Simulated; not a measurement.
# TaSi2: elastic constants, part 2 of 3

Aim: for TaSi2, relax the cell, tighten the relaxation for response calculations and compute the elastic constants.

DFT LDA, scalar-relativistic, plane waves, PAW. The steps go on from the part before.

## 4. Relaxing to 0.001 eV/Å, with the smearing for a metal

Response runs need a geometry at rest under their own mesh and occupations; hence this stricter relaxation.

The input, input.yaml:

```yaml
crystal:
  lattice:
    - [4.7325088307, 0.0, 0.0]
    - [-2.3662544153, 4.098472871, 0.0]
    - [0.0, 0.0, 6.5168539226]
  atoms:
    - { symbol: Ta, position: [0.5, 0.0, 0.0] }
    - { symbol: Ta, position: [0.5, 0.5, 0.6666666667] }
    - { symbol: Ta, position: [0.0, 0.5, 0.3333333333] }
    - { symbol: Si, position: [0.1593671339, 0.3187342678, 0.0] }
    - { symbol: Si, position: [0.8406328661, 0.1593671339, 0.6666666667] }
    - { symbol: Si, position: [0.6812657322, 0.8406328661, 0.3333333333] }
    - { symbol: Si, position: [0.8406328661, 0.6812657322, 0.0] }
    - { symbol: Si, position: [0.1593671339, 0.8406328661, 0.6666666667] }
    - { symbol: Si, position: [0.3187342678, 0.1593671339, 0.3333333333] }
basis:
  ecutwfc: 420
kpoints:
  mp_grid: { grid: [12, 12, 6] }
hamiltonian:
  xc: lda
scf:
  occupations: { method: fermi_dirac, width: 0.15 }
output:
  forces: true
  stress: true
  eigenvalues: true
relax:
  adjacent_minimum: "off"
  f_tol: 0.001
  max_steps: 60
  cell: { stress_tol: 0.01 }
```

Command:

```bash
$ dft run input.yaml --threads 4 --pin off --max-ram 12288MiB --backend cpu --events-out ev --progress --plain --runs-dir out
```

What it wrote:

```text
Warning: RAYON_NUM_THREADS=4 ignored (pool sized by the plan → 4); use --threads N
band count auto-derived: 42 (N_el = 63.0; filled up to band 32; 41 by the electrons, moments and atoms)
Engine: dft, x86_64-unknown-linux-gnu
Pseudopotentials: kind: paw
Pseudopotential: Ta, paw, valence charge 13, recommended cutoff 420 eV (normal), Ta.paw
Pseudopotential: Si, paw, valence charge 4, recommended cutoff 420 eV (normal), Si.paw
Functional definition: SPW92
  exchange = slater_x
  correlation = pw_c
Crystal: 9 atoms, lattice volume = 126.401 Å³
Basis set: ecut = 420 eV, 2499 PW (Γ)
Bands: 42, of which v1, the nominal top of the filled ones, is band 32 counted from 1 (31 counted from 0)
Symmetry: 12 space group operations
Space group: P6422 (ITA 181), of the structure as read, at distance tolerance 5.0e-5 Å
k-points: 76 of 864 (time reversal used)
Non-local potential: Ta, projectors of the file, l = 0: 3, l = 1: 2, l = 2: 2, l = 3: 1
Non-local potential: Si, projectors of the file, l = 0: 2, l = 1: 2, l = 2: 2
PAW form: soft (Blöchl's): semilocal exchange-correlation on the pseudo side does not see the compensation charge
PAW frozen core: Ta, regenerated for the run's functional, and the local potential with it (the file was generated under x = pbe(κ = 0.804, μ = 0.2195149727645171), c = pbe(β = 0.06672455060314922))
PAW frozen core: Si, regenerated for the run's functional, and the local potential with it (the file was generated under x = pbe(κ = 0.804, μ = 0.2195149727645171), c = pbe(β = 0.06672455060314922))
PAW one-centre angular grid: Ta, 590 points (default); XC on 64 Gauss nodes
PAW one-centre angular grid: Si, 110 points (default); XC on 64 Gauss nodes
Initial density: superposition of atomic densities (neutral atoms: chi_scale 0, normalization atom), corrected by the library's trained network
Initial wavefunctions: pseudopotential atomic-orbital guess
Functional: x = slater, c = lda
SCF iter   1: F=—  HF=-32704.970548 eV  |F-HF|=—  |Δ(HF+E_count)|=         —  Δρ=7.43e-3  dr2=8.57e-2  ethr=1.77e-3  ⟨swp⟩=6.9  Hψ=14786  notcnv=0
preconditioner: auto → Kerker (q_TF=auto, 2.429 Å⁻¹)  [metal: Δε(μ)=0.011 eV  Ē_g=7.613 eV  σ=0.150 eV  W_gap=0.02  n_scr=22 (ndim 8)  ℏωp=20.6 eV  f_vac=0.000  D(μ)=2.92/eV (n_scr^D=22)]
SCF iter   2: F=—  HF=-32704.953932 eV  |F-HF|=—  |Δ(HF+E_count)|=   1.66e-2  Δρ=3.89e-3  dr2=1.64e-2  ethr=1.36e-4  ⟨swp⟩=1.7  Hψ=4006  notcnv=0
SCF iter   3: F=—  HF=-32704.949940 eV  |F-HF|=—  |Δ(HF+E_count)|=   3.99e-3  Δρ=9.60e-4  dr2=1.05e-3  ethr=2.60e-5  ⟨swp⟩=2.2  Hψ=3949  notcnv=0
SCF iter   4: F=—  HF=-32704.949612 eV  |F-HF|=—  |Δ(HF+E_count)|=   3.28e-4  Δρ=1.27e-4  dr2=1.97e-5  ethr=1.67e-6  ⟨swp⟩=2.0  Hψ=4407  notcnv=0
SCF iter   5: F=—  HF=-32704.949601 eV  |F-HF|=—  |Δ(HF+E_count)|=   1.09e-5  Δρ=1.30e-5  dr2=1.82e-7  ethr=3.13e-8  ⟨swp⟩=2.0  Hψ=4773  notcnv=0
SCF iter   6: F=-32704.949601 eV  HF=-32704.949601 eV  |F-HF|=4.34e-9  |Δ(HF+E_count)|=   1.42e-8  Δρ=2.05e-6  dr2=7.72e-9  ethr=1.59e-10  ⟨swp⟩=7.0  Hψ=12923  notcnv=0
SCF 1 converged in 6 iterations: F = -32704.949601 eV  dr2 = 7.72e-9
relax step   1: F+E_penalty+E_count = -32704.94960061 eV  Δ(F+E_penalty+E_count) = +0.000e0 eV  max|allowed force component| = 4.749e-2 eV/Å  Δτ_max = 0.0000 Å  P = +0.090 GPa  Ω = 126.401 Å³  (6 SCF iters, dr2 threshold 1.00e-7 eV, accepted)
Crystal: 9 atoms, lattice volume = 126.359 Å³
Basis set: ecut = 420 eV, 2475 PW (Γ)
Initial density: handed on by an earlier stage of this run
Initial wavefunctions: those handed on with the density
iter 1 solved again at ethr=2.45e-7 eV; its pass at ethr=3.10e-3 eV (dr2=1.54e-4 eV) is discarded
SCF iter   1: F=—  HF=-32704.950427 eV  |F-HF|=—  |Δ(HF+E_count)|=         —  Δρ=3.52e-4  dr2=1.85e-4  ethr=2.45e-7  ⟨swp⟩=2.8  Hψ=14254  notcnv=0
preconditioner: auto → Kerker (q_TF=auto, 2.429 Å⁻¹)  [metal: Δε(μ)=0.026 eV  Ē_g=7.640 eV  σ=0.150 eV  W_gap=0.04  n_scr=22 (ndim 8)  ℏωp=20.6 eV  f_vac=0.000  D(μ)=2.95/eV (n_scr^D=22)]
SCF iter   2: F=—  HF=-32704.950385 eV  |F-HF|=—  |Δ(HF+E_count)|=   4.20e-5  Δρ=1.94e-4  dr2=5.70e-5  ethr=2.45e-7  ⟨swp⟩=1.0  Hψ=3195  notcnv=0
SCF iter   3: F=—  HF=-32704.950364 eV  |F-HF|=—  |Δ(HF+E_count)|=   2.04e-5  Δρ=2.66e-5  dr2=1.68e-6  ethr=9.04e-8  ⟨swp⟩=2.7  Hψ=4709  notcnv=0
SCF iter   4: F=-32704.950364 eV  HF=-32704.950364 eV  |F-HF|=4.70e-8  |Δ(HF+E_count)|=   4.95e-7  Δρ=7.64e-6  dr2=8.08e-8  ethr=7.12e-10  ⟨swp⟩=6.3  Hψ=12986  notcnv=0
SCF 2 converged in 4 iterations: F = -32704.950364 eV  dr2 = 8.08e-8
relax step   2: F+E_penalty+E_count = -32704.95036365 eV  Δ(F+E_penalty+E_count) = -7.630e-4 eV  max|allowed force component| = 5.183e-3 eV/Å  Δτ_max = 0.0035 Å  P = +0.110 GPa  Ω = 126.359 Å³  energy of the carried Pulay correction = +1.461e-5 eV  (4 SCF iters, dr2 threshold 4.49e-7 eV, accepted)
Crystal: 9 atoms, lattice volume = 126.442 Å³
iter 1 solved again at ethr=8.95e-9 eV; its pass at ethr=3.10e-3 eV (dr2=5.64e-6 eV) is discarded
SCF iter   1: F=—  HF=-32704.950377 eV  |F-HF|=—  |Δ(HF+E_count)|=         —  Δρ=6.19e-5  dr2=6.86e-6  ethr=8.95e-9  ⟨swp⟩=2.7  Hψ=14856  notcnv=0
preconditioner: auto → Kerker (q_TF=auto, 2.429 Å⁻¹)  [metal: Δε(μ)=0.025 eV  Ē_g=7.637 eV  σ=0.150 eV  W_gap=0.04  n_scr=22 (ndim 8)  ℏωp=20.6 eV  f_vac=0.000  D(μ)=2.95/eV (n_scr^D=22)]
SCF iter   2: F=—  HF=-32704.950375 eV  |F-HF|=—  |Δ(HF+E_count)|=   1.66e-6  Δρ=3.41e-5  dr2=2.14e-6  ethr=8.95e-9  ⟨swp⟩=1.7  Hψ=3868  notcnv=0
SCF iter   3: F=-32704.950375 eV  HF=-32704.950375 eV  |F-HF|=2.43e-8  |Δ(HF+E_count)|=   7.82e-7  Δρ=4.30e-6  dr2=3.68e-8  ethr=8.66e-11  ⟨swp⟩=4.4  Hψ=13809  notcnv=0
SCF 3 converged in 3 iterations: F = -32704.950375 eV  dr2 = 3.68e-8
relax step   3: F+E_penalty+E_count = -32704.95037459 eV  Δ(F+E_penalty+E_count) = -1.094e-5 eV  max|allowed force component| = 2.385e-4 eV/Å  Δτ_max = 0.0003 Å  P = -0.017 GPa  Ω = 126.442 Å³  energy of the carried Pulay correction = -1.405e-5 eV  (3 SCF iters, dr2 threshold 5.46e-8 eV, accepted)
Crystal: 9 atoms, lattice volume = 126.433 Å³
iter 1 solved again at ethr=1.39e-10 eV; its pass at ethr=3.10e-3 eV (dr2=8.76e-8 eV) is discarded
SCF iter   1: F=—  HF=-32704.950378 eV  |F-HF|=—  |Δ(HF+E_count)|=         —  Δρ=6.00e-6  dr2=9.21e-8  ethr=1.39e-10  ⟨swp⟩=2.0  Hψ=14128  notcnv=0
SCF iter   2: F=—  HF=-32704.950378 eV  |F-HF|=—  |Δ(HF+E_count)|=   1.76e-8  Δρ=3.25e-6  dr2=2.55e-8  ethr=1.39e-10  ⟨swp⟩=1.2  Hψ=3215  notcnv=0
SCF iter   3: F=-32704.950378 eV  HF=-32704.950378 eV  |F-HF|=7.06e-10  |Δ(HF+E_count)|=   8.27e-9  Δρ=6.41e-7  dr2=9.97e-10  ethr=1.86e-12  ⟨swp⟩=3.7  Hψ=11941  notcnv=0
SCF 4 converged in 3 iterations: F = -32704.950378 eV  dr2 = 9.97e-10
relax step   4: F+E_penalty+E_count = -32704.95037845 eV  Δ(F+E_penalty+E_count) = -3.861e-6 eV  max|allowed force component| = 3.922e-5 eV/Å  Δτ_max = 0.0000 Å  P = -0.001 GPa  Ω = 126.433 Å³  energy of the carried Pulay correction = -1.075e-5 eV  (3 SCF iters, dr2 threshold 1.17e-9 eV, accepted)
Initial wavefunctions: pseudopotential atomic-orbital guess (no wavefunctions were taken with the density)
iter 1 solved again at ethr=2.98e-7 eV; its pass at ethr=3.10e-3 eV (dr2=1.88e-4 eV) is discarded
SCF iter   1: F=—  HF=-32704.950373 eV  |F-HF|=—  |Δ(HF+E_count)|=         —  Δρ=1.89e-6  dr2=2.23e-9  ethr=2.98e-7  ⟨swp⟩=3.0  Hψ=22479  notcnv=0
eigensolver tolerance schedule: the retry pair's looser diagonalisation over-reported the residual by 84078.12 of it (diagonalisation noise at an unbounded share of the residual, at the tolerance the schedule requests for it); recorded, not acted on — ethr = c·dr2/N_el stays at c = 1.0e-1
SCF iter   2: F=—  HF=-32704.950380 eV  |F-HF|=—  |Δ(HF+E_count)|=   6.53e-6  Δρ=9.96e-7  dr2=4.99e-10  ethr=3.54e-12  ⟨swp⟩=4.0  Hψ=8638  notcnv=0
SCF iter   3: F=—  HF=-32704.950380 eV  |F-HF|=—  |Δ(HF+E_count)|=  7.28e-11  Δρ=4.76e-7  dr2=1.44e-10  ethr=1.00e-12  ⟨swp⟩=1.0  Hψ=3192  notcnv=0
SCF iter   4: F=—  HF=-32704.950380 eV  |F-HF|=—  |Δ(HF+E_count)|=  1.46e-11  Δρ=6.91e-8  dr2=7.25e-12  ethr=1.00e-12  ⟨swp⟩=1.0  Hψ=3192  notcnv=0
SCF iter   5: F=-32704.950380 eV  HF=-32704.950380 eV  |F-HF|=1.09e-11  |Δ(HF+E_count)|=  1.09e-11  Δρ=1.48e-8  dr2=4.00e-13  ethr=1.00e-12  ⟨swp⟩=6.8  Hψ=14019  notcnv=0
SCF 5 converged in 5 iterations: F = -32704.950380 eV  dr2 = 4.00e-13
relax step   5: F+E_penalty+E_count = -32704.95037969 eV  Δ(F+E_penalty+E_count) = -1.238e-6 eV  max|allowed force component| = 2.641e-5 eV/Å  Δτ_max = 0.0000 Å  P = -0.001 GPa  Ω = 126.433 Å³  stress off target by 5.66e-3 GPa  SCF on the basis re-selected at this cell (its energy is not comparable with the rows above)  (5 SCF iters)
basis re-selected at this cell: Δ(F+E_penalty+E_count) = -1.238e-6 eV, ΔP = +0.000 GPa vs the last step (what re-selecting the basis moved, of the pressure what is left beyond the Pulay correction that the steps carried, after the strain that the cell walked since its last selection, with what the two solves' SCF thresholds leave and, on support functions, any second-order correction that the steps lacked; it is no measure of the basis error at this ecutwfc). This SCF's stress stands 5.66e-3 GPa from its target on what of the cell is left free (relax.cell.stress_tol is 1.00e-2 GPa) and its largest allowed force component is 2.64e-5 eV/Å (relax.f_tol is 1.00e-3 eV/Å): within both
SCF converged after 5 iterations
Free energy (F): -32704.950380 eV
Harris-Foulkes:  -32704.950380 eV  (|F-HF|=1.09e-11)
Internal energy: -32704.742220 eV  (E = F + TS)
E sigma→0 (E₀):  -32704.846300 eV
Entropy (-TS):   -0.208160 eV (-23.129 meV/atom)
Fermi energy:    15.400840 eV
--- Per-component energies (eV) ---
  E_band       = -240.448517
  E_kinetic    = 1372.000876
  E_local      = -2315.450657  (includes V_loc(G=0)·N_el)
  E_nonlocal   = 221.852329
  E_hartree    = 885.786910
  E_xc         = -994.916922
  E_vxc        = -915.230937  (∫ρ·V_xc dr)
  E_paw        = -27365.651030  (= ΣΔE_a)
  E_vpaw       = -375.194402  (= ΣTr[D̂ρ^β])
  E_aug_tail   = 0.000484  (compensation charges beyond the density's cutoff)
  E_ewald      = -4509.646902
  E_core_change = 1.282693  (= ΣΔE_core)
  E_smearing   = -0.208160  (= −TS)
  E_closure    = 0.000000  (closes the sum)
  Σ components = -32704.950380   (vs F -32704.950380, Δ=0.00e0)
--- Forces (eV/Å), atoms counted from 1 ---
  atom   1  Ta     0.00000000    -0.00000000     0.00000000
  atom   2  Ta    -0.00000000     0.00000000    -0.00000000
  atom   3  Ta    -0.00000000    -0.00000000     0.00000000
  atom   4  Si     0.00000000     0.00002641    -0.00000000
  atom   5  Si    -0.00002287     0.00001320     0.00000000
  atom   6  Si    -0.00002287    -0.00001320    -0.00000000
  atom   7  Si    -0.00000000    -0.00002641     0.00000000
  atom   8  Si     0.00002287    -0.00001320    -0.00000000
  atom   9  Si     0.00002287     0.00001320     0.00000000
  max |Σ_I F_I| component: 7.48e-17 eV/Å
--- Stress (GPa, compression-positive) ---
        0.001620      -0.000000       0.000000
       -0.000000       0.001620      -0.000000
        0.000000      -0.000000      -0.005661
  P = ⅓ Tr σ = -0.0008 GPa (-0.008 kbar)
--- Band table (eV; the first three rows and the last of 76) ---
  k-point 0: bands = ["-52.0885", "-52.0708", "-52.0708", "-18.8185", "-18.8185", "-18.8029", "-18.7414", "-18.7414", "-18.6355", "-18.6339", "-18.6143", "-18.6143", "1.8989", "5.2573", "5.2573", "8.7688", "9.4827", "9.4827", "9.5101", "9.5101", "10.5998", "11.4796", "11.4796", "11.8705", "12.8517", "12.8517", "12.9266", "12.9266", "13.0508", "13.1818", "13.1818", "13.9921", "16.1129", "18.5282", "18.5282", "18.9753", "19.0717", "19.0840", "19.4190", "19.4190", "19.5802", "19.5802"]
  k-point 1: bands = ["-52.0878", "-52.0746", "-52.0676", "-18.8475", "-18.7978", "-18.7816", "-18.7468", "-18.7394", "-18.6436", "-18.6359", "-18.6346", "-18.5938", "2.0105", "4.3807", "6.1202", "8.8623", "9.2293", "9.3724", "9.8430", "9.8589", "10.5823", "10.6084", "11.2409", "11.5613", "12.7103", "13.0074", "13.0916", "13.1403", "13.2244", "13.3089", "13.6770", "13.9470", "16.4949", "17.8631", "18.5195", "18.8959", "19.0647", "19.1531", "19.3529", "19.5007", "19.5324", "19.7381"]
  k-point 2: bands = ["-52.0857", "-52.0787", "-52.0656", "-18.8660", "-18.7836", "-18.7513", "-18.7468", "-18.7405", "-18.6664", "-18.6462", "-18.6411", "-18.5793", "2.3392", "3.5630", "6.8907", "9.0455", "9.1297", "9.4693", "9.4974", "10.1596", "10.5220", "10.5945", "10.7190", "10.9350", "12.6225", "12.8689", "13.0053", "13.0800", "13.4461", "13.4943", "13.8428", "15.1266", "17.0571", "17.9982", "18.1585", "18.5672", "18.9341", "19.0039", "19.1845", "19.5018", "19.5345", "19.7012"]
  k-point 75: bands = ["-52.0824", "-52.0737", "-52.0737", "-18.8562", "-18.8370", "-18.8370", "-18.7143", "-18.7143", "-18.6637", "-18.6168", "-18.6168", "-18.5967", "4.9178", "4.9178", "5.4556", "6.3129", "6.3129", "7.4054", "10.1122", "10.4858", "10.4858", "10.8837", "12.5896", "12.5896", "12.8646", "12.8646", "12.8881", "13.0503", "14.6498", "14.6498", "15.2496", "15.2496", "16.3594", "17.0365", "17.0365", "17.7724", "18.3450", "18.3450", "18.9866", "19.0387", "19.0387", "19.0954"]
--- Relaxed structure (4 steps of the walk, 4 accepted, 1 SCFs on fresh bases) ---
  F+E_penalty+E_count = -32704.95037969 eV   max|allowed force component| = 2.641e-5 eV/Å   (the final SCF, on the basis selected at the relaxed cell)
  cell:  # Å, volume = 126.4326 Å³
    - [4.730077726182023, -2.88526232108467e-11, 6.680545680876691e-20]
    - [-2.365038863066024, 4.096367472762992, -3.3402728404031024e-20]
    - [9.199378571301752e-20, -1.500534186232747e-33, 6.525173288878597]
  atoms:
    - { symbol: Ta, position: [0.5000000000000001, -3.6741403910205645e-21, 1.8055593228630336e-35] }
    - { symbol: Ta, position: [0.5, 0.49999999999999994, 0.6666666666666667] }
    - { symbol: Ta, position: [-6.482894576561589e-21, 0.5000000000000001, 0.33333333333333337] }
    - { symbol: Si, position: [0.1598341592805246, 0.31966831856104916, 6.657694957511764e-32] }
    - { symbol: Si, position: [0.8401658407194755, 0.15983415928052455, 0.6666666666666667] }
    - { symbol: Si, position: [0.6803316814389508, 0.8401658407194754, 0.33333333333333337] }
    - { symbol: Si, position: [0.8401658407194754, 0.6803316814389508, -6.609249901340135e-32] }
    - { symbol: Si, position: [0.15983415928052463, 0.8401658407194754, 0.6666666666666667] }
    - { symbol: Si, position: [0.31966831856104916, 0.15983415928052458, 0.33333333333333337] }
```


The steps of the relaxation:

| step | energy from step 1 (eV/cell) | largest force component (eV/Å) | pressure (GPa) | volume (Å³) |
| --- | --- | --- | --- | --- |
| 1 | 0.0000 | 0.0475 | 0.09 | 126.40 |
| 2 | -0.0008 | 0.0052 | 0.11 | 126.36 |
| 3 | -0.0008 | 0.0002 | -0.02 | 126.44 |
| 4 | -0.0008 | 0.0000 | 0.00 | 126.43 |
| 5 | -0.0008 | 0.0000 | 0.00 | 126.43 |

Step 1 is the start. Step 5 repeats the geometry before it on a plane-wave basis chosen anew for that cell, so its energy need not be comparable with the rows above.

|  | before | after | change |
| --- | --- | --- | --- |
| a (Å) | 4.733 | 4.730 | -0.1 % |
| b (Å) | 4.733 | 4.730 | -0.1 % |
| c (Å) | 6.517 | 6.525 | +0.1 % |
| volume (Å³/atom) | 14.04 | 14.05 | 0.0 % |
| shortest distance (Å) | 2.535 | 2.539 | +0.2 % |
| space group (0.01 Å) | P6_422 | P6_422 | same |

The run keeps the 12 symmetry operations of the start, so it could not have lowered the symmetry.

(Part 2 of 3 ends here.)

Wall-clock times with 9 atoms in the input: LDA single point, 6 s; LDA cell relaxation (2 runs), 91 s to 1.7 min each; LDA elastic-constant run, 18 min. They ran on 4 threads of Intel Xeon at 2.5 GHz (Skylake/Cascade Lake). This isn't a like-for-like benchmark. The hosts were shared with other jobs. The program was a development build.
